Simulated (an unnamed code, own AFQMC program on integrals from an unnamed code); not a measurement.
# FeHO+ (triplet): quantum Monte Carlo beside coupled cluster at distance Fe1–O2 = 2.689 Å, def2-TZVP, part 2 of 2

unnamed code, Gaussian basis, and an in-house AFQMC program on its integrals; all values are calculated; def2-TZVP, frozen cores. Earlier steps stand in the parts before.

**11. CCSDT(Q) on ROHF**

Contents of in.yaml:

```yaml
crystal:
  periodic: [false, false, false]
  atoms:
    - {symbol: Fe, position_ang: [0.000000, -0.101736, 2.031539]}
    - {symbol: O, position_ang: [0.000000, -0.267162, -0.652368]}
    - {symbol: H, position_ang: [0.000000, 0.368898, -1.379172]}
basis:
  gaussian: {orbitals: def2-TZVP}
total_charge: 1
magnetization: {spin_polarized: false, initial_magnetization: 2}
correlation: {method: ccsdt_q, electrons: outside_noble_gas}
```

Launch:

```sh
$ dft run in.yaml --threads 1 --pin off --events-out ev --progress --plain --max-ram 16896MiB --backend cuda --devices 0, --max-vram 18GiB
```

Output:

```text
Functional definition: HF
  name "HF"
  cite "Fock, Z. Phys. 61, 126 (1930) doi:10.1007/BF01340294"
  parent pbe
  exchange = exact_x
  correlation = 0
1166 factors; integrals over basis functions are off by at most 2.0e-7 eV
mean field evaluation 1: about -36381.6089 eV, gradient 7.7e1 eV
mean field evaluation 2: about -36381.6098 eV, gradient 7.7e1 eV
mean field evaluation 4: about -36387.7448 eV, gradient 5.6e1 eV
mean field evaluation 8: about -36386.5422 eV, gradient 6.1e1 eV
mean field evaluation 16: about -36392.5429 eV, gradient 7.3e-2 eV
mean field evaluation 32: about -36392.5432 eV, gradient 6.7e-3 eV
mean field evaluation 64: about -36392.5446 eV, gradient 1.3e-2 eV
mean field evaluation 96: about -36394.4302 eV, gradient 8.8e-1 eV
mean field evaluation 128: about -36394.4310 eV, gradient 6.6e-4 eV
mean field evaluation 160: about -36258.3621 eV, gradient 2.0e2 eV
mean field evaluation 192: about -36393.2460 eV, gradient 3.2e-2 eV
mean field evaluation 224: about -36393.2629 eV, gradient 8.5e-1 eV
mean field evaluation 256: about -36394.4309 eV, gradient 4.8e-4 eV
mean field evaluation 288: about -36394.3922 eV, gradient 1.9e-1 eV
mean field evaluation 320: about -36394.4308 eV, gradient 1.4e-2 eV
mean field evaluation 352: about -36394.2530 eV, gradient 1.8e-2 eV
mean field evaluation 384: about -36394.4310 eV, gradient 1.3e-3 eV
mean field evaluation 416: about -36394.3268 eV, gradient 2.2e-1 eV
mean field evaluation 448: about -36394.4302 eV, gradient 2.9e-1 eV
mean field evaluation 480: about -36393.2422 eV, gradient 4.7e-2 eV
mean field evaluation 512: about -36393.1995 eV, gradient 2.5e0 eV
mean field evaluation 544: about -36394.4308 eV, gradient 2.1e-2 eV
mean field evaluation 576: about -36394.2530 eV, gradient 1.4e-2 eV
mean field evaluation 608: about -36394.2538 eV, gradient 2.4e-1 eV
mean field evaluation 640: about -36391.7663 eV, gradient 7.6e0 eV
mean field evaluation 672: about -36388.3129 eV, gradient 6.6e-2 eV
mean field evaluation 704: about -36388.5915 eV, gradient 1.1e-3 eV
mean field evaluation 736: about -36388.5492 eV, gradient 2.6e0 eV
mean field evaluation 768: about -36388.3311 eV, gradient 9.8e-2 eV
mean field evaluation 800: about -36393.3605 eV, gradient 1.5e-4 eV
mean field evaluation 832: about -36393.2010 eV, gradient 8.3e-1 eV
mean field evaluation 864: about -36393.1882 eV, gradient 2.7e-2 eV
mean field evaluation 896: about -36391.9335 eV, gradient 5.3e-2 eV
mean field evaluation 928: about -36393.3711 eV, gradient 2.6e-2 eV
mean field evaluation 960: about -36393.1775 eV, gradient 1.3e-1 eV
mean field evaluation 992: about -36391.7548 eV, gradient 3.6e-1 eV
mean field evaluation 1024: about -36391.6380 eV, gradient 9.4e0 eV
mean field evaluation 1056: about -36393.4530 eV, gradient 3.6e-2 eV
mean field evaluation 1088: about -36393.2456 eV, gradient 9.0e-2 eV
mean field evaluation 1120: about -36391.7707 eV, gradient 6.6e-4 eV
mean field evaluation 1152: about -36394.3007 eV, gradient 9.3e-3 eV
mean field evaluation 1184: about -36394.1675 eV, gradient 4.2e-1 eV
mean field evaluation 1216: about -36394.1672 eV, gradient 1.3e0 eV
mean field evaluation 1248: about -36394.1718 eV, gradient 1.5e-1 eV
mean field evaluation 1280: about -36394.2397 eV, gradient 5.7e-1 eV
mean field evaluation 1312: about -36394.3364 eV, gradient 4.8e-1 eV
mean field evaluation 1344: about -36394.3313 eV, gradient 3.2e-1 eV
mean field evaluation 1376: about -36394.1880 eV, gradient 4.8e-1 eV
mean field evaluation 1408: about -36394.1678 eV, gradient 8.6e-2 eV
mean field evaluation 1440: about -36371.4446 eV, gradient 1.3e2 eV
mean field evaluation 1472: about -36394.4243 eV, gradient 2.6e-1 eV
mean field evaluation 1504: about -36393.6816 eV, gradient 7.7e-3 eV
mean field evaluation 1536: about -36393.6770 eV, gradient 6.1e0 eV
mean field evaluation 1568: about -36394.0793 eV, gradient 1.1e0 eV
mean field evaluation 1600: about -36394.1619 eV, gradient 2.1e-1 eV
mean field evaluation 1632: about -36393.9723 eV, gradient 2.3e0 eV
mean field evaluation 1664: about -36393.4366 eV, gradient 7.5e-1 eV
mean field evaluation 1696: about -36393.4563 eV, gradient 8.6e-3 eV
mean field evaluation 1728: about -36393.2244 eV, gradient 1.5e-1 eV
mean field evaluation 1760: about -36393.2422 eV, gradient 3.6e-2 eV
mean field evaluation 1792: about -36391.2546 eV, gradient 1.2e1 eV
mean field evaluation 1824: about -36391.0062 eV, gradient 3.8e0 eV
mean field evaluation 1856: about -36390.6770 eV, gradient 2.8e1 eV
mean field evaluation 1888: about -36391.0512 eV, gradient 1.7e1 eV
mean field evaluation 1920: about -36390.3715 eV, gradient 6.1e0 eV
mean field evaluation 1952: about -36391.9219 eV, gradient 4.5e0 eV
mean field evaluation 1984: about -36391.6881 eV, gradient 9.3e0 eV
mean field evaluation 2016: about -36393.4563 eV, gradient 9.4e-4 eV
mean field evaluation 2048: about -36393.4563 eV, gradient 2.2e-3 eV
mean field evaluation 2080: about -36394.4308 eV, gradient 3.3e-2 eV
mean field evaluation 2112: about -36394.2515 eV, gradient 5.0e-1 eV
mean field evaluation 2144: about -36394.2530 eV, gradient 5.2e-4 eV
mean field evaluation 2176: about -36392.9134 eV, gradient 2.5e0 eV
mean field evaluation 2208: about -36388.3311 eV, gradient 7.9e-2 eV
mean field evaluation 2240: about -36388.5815 eV, gradient 4.1e-3 eV
mean field evaluation 2272: about -36394.3246 eV, gradient 2.3e-1 eV
mean field evaluation 2304: about -36394.2009 eV, gradient 4.4e-2 eV
mean field evaluation 2336: about -36393.9723 eV, gradient 2.4e0 eV
mean field evaluation 2368: about -36394.3102 eV, gradient 5.6e-1 eV
mean field evaluation 2400: about -36394.3272 eV, gradient 1.6e-1 eV
mean field evaluation 2432: about -36394.4245 eV, gradient 2.1e-1 eV
mean field evaluation 2464: about -36391.3297 eV, gradient 5.3e-4 eV
mean field evaluation 2496: about -36393.0800 eV, gradient 1.1e-1 eV
mean field evaluation 2528: about -36393.2199 eV, gradient 2.1e0 eV
mean field evaluation 2560: about -36394.1680 eV, gradient 2.6e-2 eV
mean field evaluation 2592: about -36391.7683 eV, gradient 4.6e-2 eV
mean field -36394.43097581 eV, -1337.4706693298 hartree, gradient 9.4e-10 eV, S^2 2.000000; 44 other end points of the search recorded, 0 dependent functions left out
[... 25 lines left out ...]
determinant -36394.43097581 eV, -1337.4706693298 hartree, with singles and doubles -36405.19598225 eV, -1337.8662760195 hartree
determinant -36394.43079525 eV, -1337.4706626944 hartree, with singles and doubles -36405.19558668 eV, -1337.8662614825 hartree
determinant -36394.32804643 eV, -1337.4668867448 hartree, with singles and doubles -36405.09587700 eV, -1337.8625972196 hartree
determinant -36394.30069060 eV, -1337.4658814364 hartree, with singles and doubles -36405.07767769 eV, -1337.8619284074 hartree
determinant -36394.25407038 eV, -1337.4641681750 hartree, with singles and doubles -36404.99679750 eV, -1337.8589561149 hartree
determinant -36394.25297808 eV, -1337.4641280339 hartree, with singles and doubles -36404.99520004 eV, -1337.8588974095 hartree
determinant -36394.20668051 eV, -1337.4624266296 hartree, with singles and doubles -36404.96030399 eV, -1337.8576150032 hartree
determinant -36394.17195625 eV, -1337.4611505364 hartree, with singles and doubles -36404.92266529 eV, -1337.8562318065 hartree
determinant -36394.16890184 eV, -1337.4610382888 hartree, with singles and doubles -36404.92610225 eV, -1337.8563581126 hartree
determinant -36393.68163671 eV, -1337.4431316256 hartree, with singles and doubles -36404.70542237 eV, -1337.8482482764 hartree
determinant -36393.66114589 eV, -1337.4423786021 hartree, with singles and doubles -36404.69050217 eV, -1337.8476999691 hartree
determinant -36393.63140749 eV, -1337.4412857359 hartree, with singles and doubles -36404.69682309 eV, -1337.8479322589 hartree
determinant -36393.45633600 eV, -1337.4348519772 hartree, with singles and doubles -36403.21785224 eV, -1337.7935810827 hartree
determinant -36393.45630459 eV, -1337.4348508229 hartree, with singles and doubles -36403.21818424 eV, -1337.7935932832 hartree
determinant -36393.36932557 eV, -1337.4316544031 hartree, with singles and doubles -36403.14987435 eV, -1337.7910829411 hartree
determinant -36393.36047868 eV, -1337.4313292859 hartree, with singles and doubles -36403.14594410 eV, -1337.7909385073 hartree
determinant -36393.24602685 eV, -1337.4271232587 hartree, with singles and doubles -36402.95960912 eV, -1337.7840908229 hartree
determinant -36393.24594234 eV, -1337.4271201529 hartree, with singles and doubles -36402.96052165 eV, -1337.7841243577 hartree
determinant -36393.19179660 eV, -1337.4251303336 hartree, with singles and doubles -36402.94748287 eV, -1337.7836451913 hartree
determinant -36393.07800724 eV, -1337.4209486519 hartree, with singles and doubles -36403.22089934 eV, -1337.7936930615 hartree
determinant -36392.54463493 eV, -1337.4013475810 hartree, with singles and doubles -36404.22857972 eV, -1337.8307246323 hartree
determinant -36392.54315915 eV, -1337.4012933469 hartree, with singles and doubles -36404.22612211 eV, -1337.8306343169 hartree
determinant -36391.92896940 eV, -1337.3787222899 hartree, with singles and doubles -36402.39549524 eV, -1337.7633600202 hartree
determinant -36391.91662254 eV, -1337.3782685513 hartree, with singles and doubles -36402.40039021 eV, -1337.7635399071 hartree
determinant -36391.77074141 eV, -1337.3729075187 hartree, with singles and doubles -36402.22897375 eV, -1337.7572404681 hartree
determinant -36391.32965876 eV, -1337.3566980302 hartree, with singles and doubles -36404.18291324 eV, -1337.8290464200 hartree
determinant -36394.43097581 eV, -1337.4706693298 hartree, with singles and doubles -36405.20692919 eV, -1337.8666783121 hartree
determinant -36394.43079525 eV, -1337.4706626944 hartree, with singles and doubles -36405.20647965 eV, -1337.8666617917 hartree
determinant -36394.32804643 eV, -1337.4668867448 hartree, with singles and doubles -36405.09805789 eV, -1337.8626773658 hartree
determinant -36394.30069060 eV, -1337.4658814364 hartree, with no singles and doubles
determinant -36394.25407038 eV, -1337.4641681750 hartree, with singles and doubles -36405.00605822 eV, -1337.8592964404 hartree
determinant -36394.25297808 eV, -1337.4641280339 hartree, with singles and doubles -36405.00367957 eV, -1337.8592090264 hartree
determinant -36394.20668051 eV, -1337.4624266296 hartree, with singles and doubles -36404.97291590 eV, -1337.8580784824 hartree
determinant -36394.17195625 eV, -1337.4611505364 hartree, with no singles and doubles
determinant -36394.16890184 eV, -1337.4610382888 hartree, with singles and doubles -36404.93897781 eV, -1337.8568312806 hartree
determinant -36393.68163671 eV, -1337.4431316256 hartree, with no singles and doubles
determinant -36393.66114589 eV, -1337.4423786021 hartree, with no singles and doubles
determinant -36393.63140749 eV, -1337.4412857359 hartree, with no singles and doubles
determinant -36394.30069060 eV, -1337.4658814364 hartree, with singles and doubles -36405.05724878 eV, -1337.8611776584 hartree
determinant -36394.17195625 eV, -1337.4611505364 hartree, with singles and doubles -36404.90497876 eV, -1337.8555818384 hartree
determinant -36393.68163671 eV, -1337.4431316256 hartree, with singles and doubles -36404.67348932 eV, -1337.8470747586 hartree
determinant -36393.66114589 eV, -1337.4423786021 hartree, with singles and doubles -36404.65662577 eV, -1337.8464550345 hartree
determinant -36393.63140749 eV, -1337.4412857359 hartree, with singles and doubles -36404.65841146 eV, -1337.8465206576 hartree
determinant -36393.45633600 eV, -1337.4348519772 hartree, with singles and doubles -36403.18916099 eV, -1337.7925266985 hartree
determinant -36393.45630459 eV, -1337.4348508229 hartree, with singles and doubles -36403.18916921 eV, -1337.7925270007 hartree
determinant -36393.36932557 eV, -1337.4316544031 hartree, with singles and doubles -36403.12393953 eV, -1337.7901298540 hartree
determinant -36393.36047868 eV, -1337.4313292859 hartree, with singles and doubles -36403.11964595 eV, -1337.7899720678 hartree
determinant -36393.24602685 eV, -1337.4271232587 hartree, with singles and doubles -36402.93449718 eV, -1337.7831679762 hartree
determinant -36393.24594234 eV, -1337.4271201529 hartree, with singles and doubles -36402.93507064 eV, -1337.7831890503 hartree
determinant -36393.19179660 eV, -1337.4251303336 hartree, with singles and doubles -36402.92332570 eV, -1337.7827574318 hartree
determinant -36393.07800724 eV, -1337.4209486519 hartree, with singles and doubles -36403.21765368 eV, -1337.7935737857 hartree
determinant -36392.54463493 eV, -1337.4013475810 hartree, with singles and doubles -36404.15585988 eV, -1337.8280522276 hartree
determinant -36392.54315915 eV, -1337.4012933469 hartree, with singles and doubles -36404.15306772 eV, -1337.8279496174 hartree
determinant -36391.92896940 eV, -1337.3787222899 hartree, with singles and doubles -36402.36573270 eV, -1337.7622662669 hartree
determinant -36391.91662254 eV, -1337.3782685513 hartree, with singles and doubles -36402.37418662 eV, -1337.7625769430 hartree
determinant -36391.77074141 eV, -1337.3729075187 hartree, with singles and doubles -36402.20393622 eV, -1337.7563203561 hartree
determinant -36391.32965876 eV, -1337.3566980302 hartree, with singles and doubles -36404.14876006 eV, -1337.8277913141 hartree
determinant -36394.30069060 eV, -1337.4658814364 hartree, with no singles and doubles
determinant -36394.17195625 eV, -1337.4611505364 hartree, with no singles and doubles
determinant -36393.68163671 eV, -1337.4431316256 hartree, with no singles and doubles
determinant -36393.66114589 eV, -1337.4423786021 hartree, with no singles and doubles
determinant -36393.63140749 eV, -1337.4412857359 hartree, with no singles and doubles
[... 1 line left out ...]
unrestricted determinant -36398.23556246 eV, -1337.6104853103 hartree, S^2 4.0106
10 core orbitals not correlated: weight in the atoms' cores, before any rotation towards them, 1.000 or more for the frozen orbitals, at most 0.000 for the correlated occupied ones
[... 1 line left out ...]
second order -10.27102241 eV of doubles, -0.09495641 eV of singles
[... 341 lines left out ...]
the amplitudes didn't converge, or were refused; trying again from the screening CCSD amplitudes
[... 341 lines left out ...]
Error: not converged in 300 cycles: update norm 2.045e-4, energy change -1.281e-6 eV, smallest ratio of the change in the update to the step in singles and doubles: 1.5e-2
```

Run time: 3.2 min. Hardware: 1 × NVIDIA H100 80GB HBM3 with 1 thread of AMD EPYC 7R13 (Zen 3), shared host; peak host memory 1.9 GiB.

The run did not converge; it gives no energy for the table.

**12. All levels side by side**

On the UHF determinant, counted from CCSDT(Q) (a yardstick, not exact):

```
                                                level  energy (eV)  from CCSDT(Q) (meV)  statistical error (meV)
                                                   HF  -36397.4481             +10437.1                                 
                                                  MP2  -36407.3247               +560.4                                 
                                                 CCSD  -36407.6119               +273.3                                 
                                              CCSD(T)  -36407.8554                +29.7                                 
                                             CCSDT(Q)  -36407.8851                  0.0                                 
Phaseless AFQMC, CISD trial, step 0.005, 2600 walkers  -36407.8248                +60.3                      3.8
```

The functionals' totals stand on their own zeros and serve differences with other points: PBE -36431.974 eV; r2SCAN -36439.067 eV; PBE0 -36432.572 eV; B3LYP -36441.766 eV; B2PLYP -36431.717 eV.

**13. Outcome**

The summary covers parts 1 to 2.

| quantity | value |
| --- | --- |
| CCSD(T) on UHF from CCSDT(Q) | +29.7 meV |
| Phaseless AFQMC, CISD trial on UHF from CCSDT(Q) | +60.3 ± 3.8 meV |

In words: On UHF the phaseless walk with the CISD trial lies +60.3 meV from CCSDT(Q), 16 times its error bar. Error bars are statistical and leave out the constraint, the time step and what remains of the start.
